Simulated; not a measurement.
# C2H8InNO2: a spread of methods and bases, part 2 of 2

Gaussian basis; the settings change from run to run.

### 6 SPW92/def2-mTZVP

File in.yaml:

```yaml
crystal:
  periodic: [false, false, false]
  atoms:
    - {symbol: C, position_ang: [-0.399307, -1.164214, 1.225440]}
    - {symbol: N, position_ang: [0.269719, -0.340053, 0.256319]}
    - {symbol: C, position_ang: [1.700744, -0.502810, 0.251966]}
    - {symbol: In, position_ang: [-0.658007, 0.995945, -0.899713]}
    - {symbol: O, position_ang: [0.411238, 2.090177, -2.150707]}
    - {symbol: O, position_ang: [-2.614922, 1.318520, -0.942448]}
    - {symbol: H, position_ang: [-0.067131, -0.945115, 2.252379]}
    - {symbol: H, position_ang: [-0.209330, -2.233796, 1.046464]}
    - {symbol: H, position_ang: [-1.482133, -1.017387, 1.194610]}
    - {symbol: H, position_ang: [2.143437, -0.250445, 1.228037]}
    - {symbol: H, position_ang: [2.168804, 0.137321, -0.498678]}
    - {symbol: H, position_ang: [1.985141, -1.542049, 0.026532]}
    - {symbol: H, position_ang: [-0.142427, 2.683790, -2.663731]}
    - {symbol: H, position_ang: [-3.105826, 0.770114, -0.326470]}
basis:
  gaussian: {orbitals: def2-mTZVP}
hamiltonian: {xc: {name: SPW92}}
output: {forces: true}
```

On the command line:

```
$ dft run in.yaml --threads 4 --pin off --events-out ev --progress --plain --max-ram 11315MiB
```

What it wrote, shortened:

```text
Functional definition: SPW92
  name "SPW92"
  cite "Dirac, Proc. Camb. Phil. Soc. 26, 376 (1930) doi:10.1017/S0305004100016108"
  cite "Slater, Phys. Rev. 81, 385 (1951) doi:10.1103/PhysRev.81.385"
  cite "Perdew & Wang, Phys. Rev. B 45, 13244 (1992) doi:10.1103/PhysRevB.45.13244"
[...]
1526 factors; their error is unknown
[...]
mean field -12894.67936406 eV, -473.8707263017 hartree, gradient 4.4e-5 eV, S^2 0.000000; 0 other end points of the search recorded, 0 dependent functions left out
[...]
reference -12894.67943164 eV, -473.8707287851 hartree; 32, 32 occupied and 133, 133 virtual orbitals, 1526 factors
Total energy: -12894.67943164 eV, -473.8707287851 hartree
Atom 0 at    -0.399307    -1.164214     1.225440 Å, force     0.220352     0.362201    -0.396902 eV/Å
Atom 1 at     0.269719    -0.340053     0.256319 Å, force     0.182804    -0.212916     0.171514 eV/Å
[...]
Atom 4 at     0.411238     2.090177    -2.150707 Å, force     0.594217    -0.501799     0.411011 eV/Å
Atom 5 at    -2.614922     1.318520    -0.942448 Å, force     0.310363     0.544010    -0.590641 eV/Å
Atom 6 at    -0.067131    -0.945115     2.252379 Å, force     0.112552     0.076406     0.298205 eV/Å
Atom 7 at    -0.209330    -2.233796     1.046464 Å, force     0.070693    -0.311318    -0.071470 eV/Å
Atom 8 at    -1.482133    -1.017387     1.194610 Å, force    -0.318636     0.043148    -0.010164 eV/Å
Atom 9 at     2.143437    -0.250445     1.228037 Å, force     0.117049     0.077533     0.295878 eV/Å
Atom 10 at     2.168804     0.137321    -0.498678 Å, force     0.143269     0.187850    -0.222650 eV/Å
Atom 11 at     1.985141    -1.542049     0.026532 Å, force     0.065075    -0.312171    -0.069518 eV/Å
Atom 12 at    -0.142427     2.683790    -2.663731 Å, force    -0.517203     0.528076    -0.453056 eV/Å
Atom 13 at    -3.105826     0.770114    -0.326470 Å, force    -0.426834    -0.514955     0.574462 eV/Å
Dipole moment:    -0.054702    -0.299970     0.322678 e Å
```

Run time: 1.5 s. Hardware: 4 threads of Arm Neoverse V2, shared host.

Largest force 0.882 eV/Å, dipole 2.13 D.

### 7 wB97X/x2c-TZVPPall

Set apart from the defaults: atoms shaken by 0.03 Å, high accuracy.

File in.yaml:

```yaml
crystal:
  periodic: [false, false, false]
  atoms:
    - {symbol: C, position_ang: [-0.410858, -1.152400, 1.237922]}
    - {symbol: N, position_ang: [0.258410, -0.308569, 0.255121]}
    - {symbol: C, position_ang: [1.700271, -0.498534, 0.255045]}
    - {symbol: In, position_ang: [-0.662726, 1.035930, -0.846402]}
    - {symbol: O, position_ang: [0.431758, 2.082887, -2.134691]}
    - {symbol: O, position_ang: [-2.601511, 1.289583, -0.967479]}
    - {symbol: H, position_ang: [-0.049186, -0.927392, 2.234826]}
    - {symbol: H, position_ang: [-0.154669, -2.230105, 1.051062]}
    - {symbol: H, position_ang: [-1.525587, -0.943052, 1.232125]}
    - {symbol: H, position_ang: [2.133144, -0.281539, 1.191152]}
    - {symbol: H, position_ang: [2.182473, 0.196072, -0.473044]}
    - {symbol: H, position_ang: [1.990679, -1.546785, 0.019837]}
    - {symbol: H, position_ang: [-0.128990, 2.702071, -2.683000]}
    - {symbol: H, position_ang: [-3.124800, 0.795419, -0.310024]}
basis:
  gaussian: {orbitals: x2c-TZVPPall}
hamiltonian: {xc: {name: wB97X}}
accuracy: high
```

Launched as before.

What it wrote, shortened:

```text
Functional definition: wB97X
  name "wB97X"
  cite "Chai & Head-Gordon, J. Chem. Phys. 128, 084106 (2008) doi:10.1063/1.2834918"
  cite "Becke, J. Chem. Phys. 107, 8554 (1997) doi:10.1063/1.475007"
[...]
  # The coefficients of nought are those of the uniform gas.
[...]
      + exact_x_lr(omega)
[...]
      + integral(e_c_pw_opposite_spin*poly(b97_u_opposite, 1, cos1, cos2, cos3, cos4))
6007 factors; integrals over basis functions are off by at most 1.2e-7 eV
647 factors; integrals over basis functions are off by at most 2.4e-9 eV
[...]
mean field -167832.13746612 eV, -6167.7172911713 hartree, gradient 5.6e-8 eV, S^2 0.000000; 0 other end points of the search recorded, 0 dependent functions left out
reference -167832.13746173 eV, -6167.7172910097 hartree; 46, 46 occupied and 281, 281 virtual orbitals, 6007 factors
Total energy: -167832.13746173 eV, -6167.7172910097 hartree
Relativity: scalar
```

It took 79 s on 4 threads of Arm Neoverse V2, shared host; peak memory 4.4 GiB.

### 8 PBEsol/def2-TZVP

Set apart from the defaults: density fitting with def2-universal-jkfit, a grid of angular degree 11, D4 dispersion.

File in.yaml:

```yaml
crystal:
  periodic: [false, false, false]
  atoms:
    - {symbol: C, position_ang: [-0.399307, -1.164214, 1.225440]}
    - {symbol: N, position_ang: [0.269719, -0.340053, 0.256319]}
    - {symbol: C, position_ang: [1.700744, -0.502810, 0.251966]}
    - {symbol: In, position_ang: [-0.658007, 0.995945, -0.899713]}
    - {symbol: O, position_ang: [0.411238, 2.090177, -2.150707]}
    - {symbol: O, position_ang: [-2.614922, 1.318520, -0.942448]}
    - {symbol: H, position_ang: [-0.067131, -0.945115, 2.252379]}
    - {symbol: H, position_ang: [-0.209330, -2.233796, 1.046464]}
    - {symbol: H, position_ang: [-1.482133, -1.017387, 1.194610]}
    - {symbol: H, position_ang: [2.143437, -0.250445, 1.228037]}
    - {symbol: H, position_ang: [2.168804, 0.137321, -0.498678]}
    - {symbol: H, position_ang: [1.985141, -1.542049, 0.026532]}
    - {symbol: H, position_ang: [-0.142427, 2.683790, -2.663731]}
    - {symbol: H, position_ang: [-3.105826, 0.770114, -0.326470]}
basis:
  gaussian: {orbitals: def2-TZVP, fitting: {mean_field: def2-universal-jkfit}, final_grid: {core_spheres: 5, valence_spheres: 4, degree: 11}}
hamiltonian: {xc: {name: PBEsol}, dispersion: d4}
```

Launched as before.

What it wrote:

```text
Functional definition: PBEsol
  name "PBEsol"
  cite "Perdew et al., Phys. Rev. Lett. 100, 136406 (2008) doi:10.1103/PhysRevLett.100.136406"
  cite "Perdew, Burke & Ernzerhof, Phys. Rev. Lett. 77, 3865 (1996) doi:10.1103/PhysRevLett.77.3865"
  parent pbesol
  exchange = pbesol_x
  correlation = pbesol_c
743 factors; integrals over basis functions are off by at most 8.8e-1 eV
mean field evaluation 1: about -12892.7226 eV, gradient 1.2e2 eV
mean field evaluation 2: about -12743.1567 eV, gradient 2.6e2 eV
mean field evaluation 4: about -12920.1325 eV, gradient 3.4e1 eV
mean field evaluation 8: about -12922.2658 eV, gradient 5.8e-1 eV
mean field evaluation 16: about -12922.2406 eV, gradient 7.0e-4 eV
mean field -12922.24059316 eV, -474.8835827894 hartree, gradient 7.4e-5 eV, S^2 0.000000; 0 other end points of the search recorded, 0 dependent functions left out
reference -12922.24064118 eV, -474.8835845541 hartree; 32, 32 occupied and 221, 221 virtual orbitals, 743 factors
Total energy: -12922.34080124 eV, -474.8872653684 hartree
```

It took 1.3 s on 4 threads of Arm Neoverse V2, shared host.

### 9 CAM-B3LYP/def2-mTZVP

This run has multiplicity 3.

in.yaml: that of step 8 with these lines changed.

```diff
@@ -18,3 +18,5 @@
 basis:
-  gaussian: {orbitals: def2-TZVP, fitting: {mean_field: def2-universal-jkfit}, final_grid: {core_spheres: 5, valence_spheres: 4, degree: 11}}
-hamiltonian: {xc: {name: PBEsol}, dispersion: d4}
+  gaussian: {orbitals: def2-mTZVP}
+magnetization: {spin_polarized: true, initial_magnetization: 2}
+hamiltonian: {xc: {name: CAM-B3LYP}}
+output: {forces: true}
```

The command is unchanged.

What it wrote, shortened:

```text
Functional definition: CAM-B3LYP
  name "CAM-B3LYP"
  cite "Yanai, Tew & Handy, Chem. Phys. Lett. 393, 51 (2004) doi:10.1016/j.cplett.2004.06.011"
  cite "Iikura, Tsuneda, Yanai & Hirao, J. Chem. Phys. 115, 3540 (2001) doi:10.1063/1.1383587"
  cite "Becke, Phys. Rev. A 38, 3098 (1988) doi:10.1103/PhysRevA.38.3098"
  cite "Lee, Yang & Parr, Phys. Rev. B 37, 785 (1988) doi:10.1103/PhysRevB.37.785"
  cite "Vosko, Wilk & Nusair, Can. J. Phys. 58, 1200 (1980) doi:10.1139/p80-159"
[...]
  # Exact exchange under (alpha + beta erf(omega r))/r, Becke's under what is left of 1/r.
[...]
1654 factors; integrals over basis functions are off by at most 1.3e-3 eV
495 factors; integrals over basis functions are off by at most 1.5e-5 eV
[...]
mean field -12958.20609757 eV, -476.2052906981 hartree, gradient 6.0e-5 eV, S^2 2.008149; 2 other end points of the search recorded, 0 dependent functions left out
[...]
Atom 4 at     0.411238     2.090177    -2.150707 Å, force     1.059827     0.362929    -0.596473 eV/Å
Atom 5 at    -2.614922     1.318520    -0.942448 Å, force    -1.185843     0.372269    -0.281443 eV/Å
Atom 6 at    -0.067131    -0.945115     2.252379 Å, force     0.110691     0.026835    -0.295628 eV/Å
Atom 7 at    -0.209330    -2.233796     1.046464 Å, force     0.128022     0.253858    -0.022105 eV/Å
Atom 8 at    -1.482133    -1.017387     1.194610 Å, force     0.118274     0.148600    -0.144859 eV/Å
Atom 9 at     2.143437    -0.250445     1.228037 Å, force    -0.252383    -0.099229    -0.113355 eV/Å
Atom 10 at     2.168804     0.137321    -0.498678 Å, force    -0.205312     0.040638     0.005673 eV/Å
Atom 11 at     1.985141    -1.542049     0.026532 Å, force    -0.176626     0.146304     0.128886 eV/Å
Atom 12 at    -0.142427     2.683790    -2.663731 Å, force    -0.166027     0.277933    -0.252227 eV/Å
Atom 13 at    -3.105826     0.770114    -0.326470 Å, force    -0.341062    -0.188766     0.239304 eV/Å
Dipole moment:     0.670966    -1.225194     1.087819 e Å
```

It took 9 s on 4 threads of Arm Neoverse V2, shared host; peak memory 0.8 GiB.

Largest force 5.656 eV/Å, dipole 8.50 D, ⟨S²⟩ 2.008.

### 10 PBEsol/def2-SVPD

in.yaml: that of step 9 with these lines changed.

```diff
@@ -18,5 +18,3 @@
 basis:
-  gaussian: {orbitals: def2-mTZVP}
-magnetization: {spin_polarized: true, initial_magnetization: 2}
-hamiltonian: {xc: {name: CAM-B3LYP}}
-output: {forces: true}
+  gaussian: {orbitals: def2-SVPD}
+hamiltonian: {xc: {name: PBEsol}}
```

Launched as before.

What it wrote:

```text
Functional definition: PBEsol
  name "PBEsol"
  cite "Perdew et al., Phys. Rev. Lett. 100, 136406 (2008) doi:10.1103/PhysRevLett.100.136406"
  cite "Perdew, Burke & Ernzerhof, Phys. Rev. Lett. 77, 3865 (1996) doi:10.1103/PhysRevLett.77.3865"
  parent pbesol
  exchange = pbesol_x
  correlation = pbesol_c
1748 factors; their error is unknown
mean field evaluation 1: about -12888.1781 eV, gradient 1.1e2 eV
mean field evaluation 2: about -12730.6534 eV, gradient 2.6e2 eV
mean field evaluation 4: about -12912.0776 eV, gradient 2.9e1 eV
mean field evaluation 8: about -12913.7172 eV, gradient 7.1e-1 eV
mean field evaluation 16: about -12913.6435 eV, gradient 4.9e-4 eV
mean field -12913.64349663 eV, -474.5676453193 hartree, gradient 8.2e-5 eV, S^2 0.000000; 0 other end points of the search recorded, 0 dependent functions left out
reference -12913.64355837 eV, -474.5676475883 hartree; 32, 32 occupied and 170, 170 virtual orbitals, 1748 factors
Total energy: -12913.64355837 eV, -474.5676475883 hartree
```

It took 2.7 s on 4 threads of Arm Neoverse V2, shared host.

### 11 All runs side by side

```tsv
level	charge	multiplicity	geometry	functions	energy (eV)	time
PBE/ANO-RCC-VTZP	0	1	relaxed	330	-167805.125	16 s
wB97X-V/STO-3G	1	2	relaxed, point charge	60	-162362.667	9 s
LC-wPBE/def2-TZVP	0	1	scaled	253	-12961.951	2.6 s
B2GP-PLYP/def2-TZVPP	0	1	scaled	317	-12950.978	12 s
SPW92/def2-mTZVP	0	1	relaxed	165	-12894.679	1.5 s
wB97X/x2c-TZVPPall	0	1	shaken	327	-167832.137	79 s
PBEsol/def2-TZVP	0	1	relaxed	253	-12922.341	1.3 s
CAM-B3LYP/def2-mTZVP	0	3	relaxed	165	-12958.206	9 s
PBEsol/def2-SVPD	0	1	relaxed	202	-12913.644	2.7 s
```

### 12 Results

What follows sums up all 2 parts.

| quantity | value |
| --- | --- |
| runs | 9 |
| quickest | PBEsol/def2-TZVP, 1.3 s |
| slowest | wB97X/x2c-TZVPPall, 79 s |
| spread of total energies, same state and geometry | 154910.4 eV |
| dipole, same state and geometry | 2.13 to 2.13 D |

wB97X/x2c-TZVPPall took 61 times as long as PBEsol/def2-TZVP. The jobs differ in tasks and options as well as level. The totals spread over 154910 eV; they can't be compared across methods or bases. Some of these runs are scalar-relativistic and others not, which shifts the totals of all-electron atoms past neon by several eV an atom and more; core potentials, where a basis has them, take the core out of the total altogether. At the PBE0-D4/def2-TZVP geometry and in the same state, the sound runs without point charges leave forces up to 0.88 eV/Å (SPW92/def2-mTZVP), against 2.4 eV/Å where the atoms were moved.
